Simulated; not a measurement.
# HfC: energies, forces and stress near the listed structure, part 2 of 2

Aim: see how energy, forces, stress and gap of HfC answer to further strains and shifts, swapped elements, distortions that keep the symmetry, other functionals. Nothing is relaxed unless a step says so.

DFT PBE, scalar-relativistic, plane waves, PAW.

## 6. A distortion of lower symmetry

What differs from the listed cell: strain xx, yy, zz, yz, xz, xy = -3.7, -3.7, -3.7, +6.0, -6.0, +6.0 %; atoms moved by 0.10 Å root mean square, at most 0.10 Å.

Input file input.yaml:

```yaml
crystal:
  lattice:
    - [0.0, 2.37826575, 2.37826575]
    - [2.09926575, 0.279, 2.09926575]
    - [2.37826575, 2.37826575, 0.0]
  atoms:
    - { symbol: Hf, position: [0.4875838652, 0.5372484045, 0.4875838652] }
    - { symbol: C, position: [0.0124161348, -0.0372484045, 0.0124161348] }
basis:
  ecutwfc: 420
kpoints:
  mp_grid: { grid: [18, 16, 18] }
hamiltonian:
  xc: pbe
scf:
  occupations: { method: gaussian, width: 0.1 }
output:
  forces: true
  stress: true
  eigenvalues: true
```

Started as:

```bash
> dft run input.yaml --threads 1 --pin off --max-ram 1331MiB --backend cpu --events-out ev --progress --plain --runs-dir out
```

The program printed, cut to the lines that bear on the results:

```text
Warning: crystal.symmetry: narrowed to the stabiliser of the k-point mesh — unitary ops 6 → 2; excluded 4 operations that carry a point of the 18×16×18 mesh (shift [0, 0, 0]) off the mesh (the run samples exactly the mesh kpoints.mp_grid names, as under crystal.symmetry.detect: false, and [...]
Warning: RAYON_NUM_THREADS=1 ignored (pool sized by the plan → 1); use --threads N
[...]
Pseudopotentials: kind: paw
Pseudopotential: Hf, paw, valence charge 26, recommended cutoff 420 eV (normal), Hf.paw
Pseudopotential: C, paw, valence charge 4, recommended cutoff 420 eV (normal), C.paw
Functional definition: PBE
[...]
Crystal: 2 atoms, lattice volume = 22.169 Å³
Basis set: ecut = 420 eV, 439 PW (Γ), exchange–correlation on 48×40×48 points (8 copies of the dense FFT grid, shifted against one another)
Bands: 19, of which v1, the nominal top of the filled ones, is band 15 counted from 1 (14 counted from 0)
Symmetry: 2 space group operations
k-points: 1379 of 5184 (time reversal used)
[...]
SCF iter   1: F=—  HF=-15973.208800 eV  |F-HF|=—  |Δ(HF+E_count)|=         —  Δρ=3.40e-3  dr2=1.16e-3  ethr=1.77e-3  ⟨swp⟩=5.3  Hψ=113744  notcnv=0
[...]
SCF iter   6: F=-15973.208569 eV  HF=-15973.208569 eV  |F-HF|=2.26e-8  |Δ(HF+E_count)|=   2.76e-7  Δρ=2.04e-5  dr2=6.77e-8  ethr=3.33e-10  ⟨swp⟩=6.6  Hψ=139056  notcnv=0
[...]
SCF converged after 6 iterations
Free energy (F): -15973.208569 eV
[...]
E sigma→0 (E₀):  -15973.208130 eV
Entropy (-TS):   -0.000878 eV (-0.439 meV/atom)
Fermi energy:    23.609769 eV
[...]
--- Forces (eV/Å), atoms counted from 1 ---
  atom   1  Hf    -0.60928362     0.60660065    -0.60928362
  atom   2  C      0.60924616    -0.60656321     0.60924616
[...]
--- Stress (GPa, compression-positive) ---
       38.593837     -14.616778      14.607567
      -14.616778      38.589997     -14.616778
       14.607567     -14.616778      38.593837
  P = ⅓ Tr σ = 38.5926 GPa (385.926 kbar)
--- Band table (eV; the first three rows and the last of 1379) ---
  k-point 0: bands = ["-37.6928", "-6.1326", "-6.1323", "-5.9408", "10.0721", "12.3788", "12.3789", "12.3889", "12.4524", "12.5206", "12.5208", "12.5208", "22.8005", "22.8005", "24.0286", "24.0286", "24.4642", "26.6941", "27.7287"]
[...]
```

Run time: 2.2 min. Hardware: 1 thread of an x86-64 CPU, shared host; peak memory 0.89 GiB.

Sizes of the forces (eV/Å): Hf1 1.05, C2 1.05.

## 7. A change within a subgroup

The change: strain xx, yy, zz, yz, xz, xy = +3.6, +0.6, +3.6, +0.0, +0.0, +0.0 %.

Input file input.yaml:

```yaml
crystal:
  lattice:
    - [0.0, 2.3378805, 2.4076305]
    - [2.4076305, 0.0, 2.4076305]
    - [2.4076305, 2.3378805, 0.0]
  atoms:
    - { symbol: Hf, position: [0.5, 0.5, 0.5] }
    - { symbol: C, position: [0.0, 0.0, 0.0] }
basis:
  ecutwfc: 420
kpoints:
  mp_grid: { grid: [14, 14, 14] }
hamiltonian:
  xc: pbe
scf:
  occupations: { method: gaussian, width: 0.1 }
output:
  forces: true
  stress: true
  eigenvalues: true
  populations: true
```

Started as:

```bash
> dft run input.yaml --threads 1 --pin off --max-ram 1331MiB --backend cpu --events-out ev --progress --plain --runs-dir out
```

The program printed, cut to the lines that bear on the results:

```text
Warning: RAYON_NUM_THREADS=1 ignored (pool sized by the plan → 1); use --threads N
[...]
[... 4 set-up lines as earlier in the session ...]
[...]
Crystal: 2 atoms, lattice volume = 27.104 Å³
Basis set: ecut = 420 eV, 535 PW (Γ), exchange–correlation on 48×48×48 points (8 copies of the dense FFT grid, shifted against one another)
Bands: 19, of which v1, the nominal top of the filled ones, is band 15 counted from 1 (14 counted from 0)
[... 2 set-up lines as earlier in the session ...]
k-points: 244 of 2744
[...]
SCF iter   1: F=—  HF=-15974.031173 eV  |F-HF|=—  |Δ(HF+E_count)|=         —  Δρ=2.10e-3  dr2=1.19e-3  ethr=1.77e-3  ⟨swp⟩=4.1  Hψ=18075  notcnv=0
[...]
SCF converged after 6 iterations
Free energy (F): -15974.031079 eV
[...]
E sigma→0 (E₀):  -15974.030277 eV
Entropy (-TS):   -0.001604 eV (-0.802 meV/atom)
Fermi energy:    18.522161 eV
[...]
--- Forces (eV/Å), atoms counted from 1 ---
  atom   1  Hf     0.00000000     0.00000000     0.00000000
  atom   2  C     -0.00000000    -0.00000000    -0.00000000
[...]
--- Stress (GPa, compression-positive) ---
      -17.528744       0.000000       0.000000
        0.000000      -9.052881       0.000000
        0.000000       0.000000     -17.528744
  P = ⅓ Tr σ = -14.7035 GPa (-147.035 kbar)
--- Band table (eV; the first three rows and the last of 244) ---
  k-point 0: bands = ["-42.9030", "-11.3823", "-11.3823", "-11.3423", "6.5867", "7.1200", "7.1286", "7.1286", "7.1462", "7.1933", "7.1933", "7.1944", "19.4877", "19.4877", "19.6071", "19.7879", "19.7879", "20.0703", "21.4993"]
[...]
--- Löwdin populations: 2 sites ---
  site symbol       q [e]
     0     Hf     25.1885
     1      C      4.7665
  spilling = 0.001499 (of n_electrons = 30.000000)
```

Wall time 26 s (1 thread of an x86-64 CPU, shared host); peak memory 0.4 GiB.

Per atom:

```csv
atom,Löwdin electrons
Hf1,25.19
C2,4.77
```

## 8. A distortion that keeps the symmetry

Against the listed cell: strain xx, yy, zz, yz, xz, xy = -3.4, -3.4, -3.4, +0.0, +0.0, +0.0 %.

Input file input.yaml:

```yaml
crystal:
  lattice:
    - [0.0, 2.2467405, 2.2467405]
    - [2.2467405, 0.0, 2.2467405]
    - [2.2467405, 2.2467405, 0.0]
  atoms:
    - { symbol: Hf, position: [0.5, 0.5, 0.5] }
    - { symbol: C, position: [0.0, 0.0, 0.0] }
basis:
  ecutwfc: 420
kpoints:
  mp_grid: { grid: [16, 16, 16] }
hamiltonian:
  xc: pbe
scf:
  occupations: { method: gaussian, width: 0.1 }
output:
  forces: true
  stress: true
  eigenvalues: true
```

Started as:

```bash
> dft run input.yaml --threads 1 --pin off --max-ram 1331MiB --backend cpu --events-out ev --progress --plain --runs-dir out
```

The program printed, cut to the lines that bear on the results:

```text
Warning: RAYON_NUM_THREADS=1 ignored (pool sized by the plan → 1); use --threads N
[...]
[... 4 set-up lines as earlier in the session ...]
[...]
Crystal: 2 atoms, lattice volume = 22.682 Å³
Basis set: ecut = 420 eV, 459 PW (Γ), exchange–correlation on 48×48×48 points (8 copies of the dense FFT grid, shifted against one another)
Bands: 19, of which v1, the nominal top of the filled ones, is band 15 counted from 1 (14 counted from 0)
[... 1 set-up line as earlier in the session ...]
Space group: Fm-3m (ITA 225), of the structure as read, at distance tolerance 2.8e-5 Å
k-points: 145 of 4096
[...]
SCF iter   1: F=—  HF=-15973.931366 eV  |F-HF|=—  |Δ(HF+E_count)|=         —  Δρ=1.01e-3  dr2=1.62e-4  ethr=1.77e-3  ⟨swp⟩=4.9  Hψ=11472  notcnv=0
[...]
SCF iter   6: F=-15973.931153 eV  HF=-15973.931153 eV  |F-HF|=4.86e-9  |Δ(HF+E_count)|=   9.38e-9  Δρ=6.51e-6  dr2=4.28e-9  ethr=2.09e-10  ⟨swp⟩=3.0  Hψ=10953  notcnv=0
[...]
SCF converged after 6 iterations
Free energy (F): -15973.931153 eV
[...]
E sigma→0 (E₀):  -15973.930144 eV
Entropy (-TS):   -0.002018 eV (-1.009 meV/atom)
Fermi energy:    22.470599 eV
[...]
--- Forces (eV/Å), atoms counted from 1 ---
  atom   1  Hf     0.00000000     0.00000000     0.00000000
  atom   2  C     -0.00000000     0.00000000     0.00000000
[...]
--- Stress (GPa, compression-positive) ---
       29.663695       0.000000       0.000000
        0.000000      29.663695       0.000000
        0.000000       0.000000      29.663695
  P = ⅓ Tr σ = 29.6637 GPa (296.637 kbar)
--- Band table (eV; the first three rows and the last of 145) ---
  k-point 0: bands = ["-38.2522", "-6.6742", "-6.6742", "-6.6742", "9.6225", "11.8058", "11.8058", "11.8058", "11.8117", "11.9306", "11.9306", "11.9306", "23.5983", "23.5983", "23.5983", "23.8365", "23.8365", "23.8365", "26.1336"]
[...]
```

Run time: 18 s. Hardware: 1 thread of an x86-64 CPU, shared host; peak memory 0.36 GiB.

## 9. Another functional, on a distorted cell: r2SCAN

Against the listed cell: strain xx, yy, zz, yz, xz, xy = -1.3, -1.3, -1.3, +0.0, +0.0, +0.0 %.

Input file input.yaml:

```yaml
crystal:
  lattice:
    - [0.0, 2.2956585, 2.2956585]
    - [2.2956585, 0.0, 2.2956585]
    - [2.2956585, 2.2956585, 0.0]
  atoms:
    - { symbol: Hf, position: [0.5, 0.5, 0.5] }
    - { symbol: C, position: [0.0, 0.0, 0.0] }
basis:
  ecutwfc: 500
kpoints:
  mp_grid: { grid: [16, 16, 16] }
hamiltonian:
  xc: r2scan
scf:
  occupations: { method: gaussian, width: 0.1 }
output:
  forces: true
  stress: true
  eigenvalues: true
```

Started as:

```bash
> dft run input.yaml --threads 1 --pin off --max-ram 1331MiB --backend cpu --events-out ev --progress --plain --runs-dir out
```

The program printed, cut to the lines that bear on the results:

```text
Warning: RAYON_NUM_THREADS=1 ignored (pool sized by the plan → 1); use --threads N
[...]
[... 1 set-up line as earlier in the session ...]
Pseudopotential: Hf, paw, valence charge 26, recommended cutoff 500 eV (meta_gga), Hf.paw
Pseudopotential: C, paw, valence charge 4, recommended cutoff 500 eV (meta_gga), C.paw
Functional definition: r2SCAN
[...]
Crystal: 2 atoms, lattice volume = 24.196 Å³
Basis set: ecut = 500 eV, 609 PW (Γ), exchange–correlation on 96×96×96 points (64 copies of the dense FFT grid, shifted against one another)
Bands: 19, of which v1, the nominal top of the filled ones, is band 15 counted from 1 (14 counted from 0)
[... 1 set-up line as earlier in the session ...]
Space group: Fm-3m (ITA 225), of the structure as read, at distance tolerance 2.9e-5 Å
k-points: 145 of 4096
[...]
SCF iter   1: F=—  HF=-15986.845876 eV  |F-HF|=—  |Δ(HF+E_count)|=         —  Δρ=9.58e-3  dr2=1.47e-2  dr2_τ=1.45e-1  ethr=1.77e-3  ⟨swp⟩=4.5  Hψ=10975  notcnv=0
[...]
SCF iter   8: F=-15986.881167 eV  HF=-15986.881167 eV  |F-HF|=1.55e-9  |Δ(HF+E_count)|=   4.19e-7  Δρ=6.12e-6  dr2=7.48e-9  dr2_τ=5.65e-10  ethr=3.33e-10  ⟨swp⟩=3.1  Hψ=12399  notcnv=0
[...]
SCF converged after 8 iterations
Free energy (F): -15986.881167 eV
[...]
E sigma→0 (E₀):  -15986.880231 eV
Entropy (-TS):   -0.001873 eV (-0.936 meV/atom)
Fermi energy:    20.928061 eV
[...]
--- Forces (eV/Å), atoms counted from 1 ---
  atom   1  Hf     0.00000000    -0.00000000    -0.00000000
  atom   2  C     -0.00000000     0.00000000     0.00000000
[...]
--- Stress (GPa, compression-positive) ---
        8.366614       0.000000      -0.000000
       -0.000000       8.366614       0.000000
       -0.000000       0.000000       8.366614
  P = ⅓ Tr σ = 8.3666 GPa (83.666 kbar)
--- Band table (eV; the first three rows and the last of 145) ---
  k-point 0: bands = ["-41.8558", "-9.6303", "-9.6303", "-9.6303", "7.6699", "9.7241", "9.7241", "9.7241", "9.7307", "9.8284", "9.8284", "9.8284", "22.0007", "22.0007", "22.0007", "22.5265", "22.5265", "22.5265", "24.5566"]
[...]
```

It took 26 s on 1 thread of an x86-64 CPU, shared host; peak memory 0.45 GiB.

## 10. Results

What follows sums up all 2 parts.

| step | case | energy (meV/atom) | pressure (GPa) | largest force (eV/Å) | gap on the mesh (eV) |
| --- | --- | --- | --- | --- | --- |
| 2 | a change within the space group | +0.0 | -19.2 | 0.00 | 0.00 |
| 4 | substitution of an element, cell strained: Hf → Ir | n/a | 39.1 | 0.00 | 0.00 |
| 5 | a distortion of lower symmetry | -22.9* | -11.1 | 0.00 | 0.00 |
| 6 | a distortion of lower symmetry | +380.3* | 38.6 | 1.05 | 0.00 |
| 7 | a change within a subgroup | -30.8* | -14.7 | 0.00 | 0.00 |
| 8 | a distortion that keeps the symmetry | +19.3 | 29.7 | 0.00 | 0.00 |
| 9 | another functional, on a distorted cell: r2SCAN | n/a | 8.4 | 0.00 | 0.00 |

Energies are counted from step 2, with the smearing taken to zero; a star marks another k mesh, which can shift energies by itself, so starred rows don't rank against the others. Other atoms or functionals have another zero of energy (n/a). A gap of 0.00 means none on the mesh at this level.

**Reading.** Among the distorted cells of the listed formula and level the largest force, 1.05 eV/Å, comes in step 6, shared by 2 atoms. The pressure is 38.6 GPa in the smallest cell and -19.2 GPa in the largest; between them shape and moved atoms count too. The distorted cells of the listed formula and level show no gap on the mesh. The runs treat Hf, Ir without spin-orbit coupling.
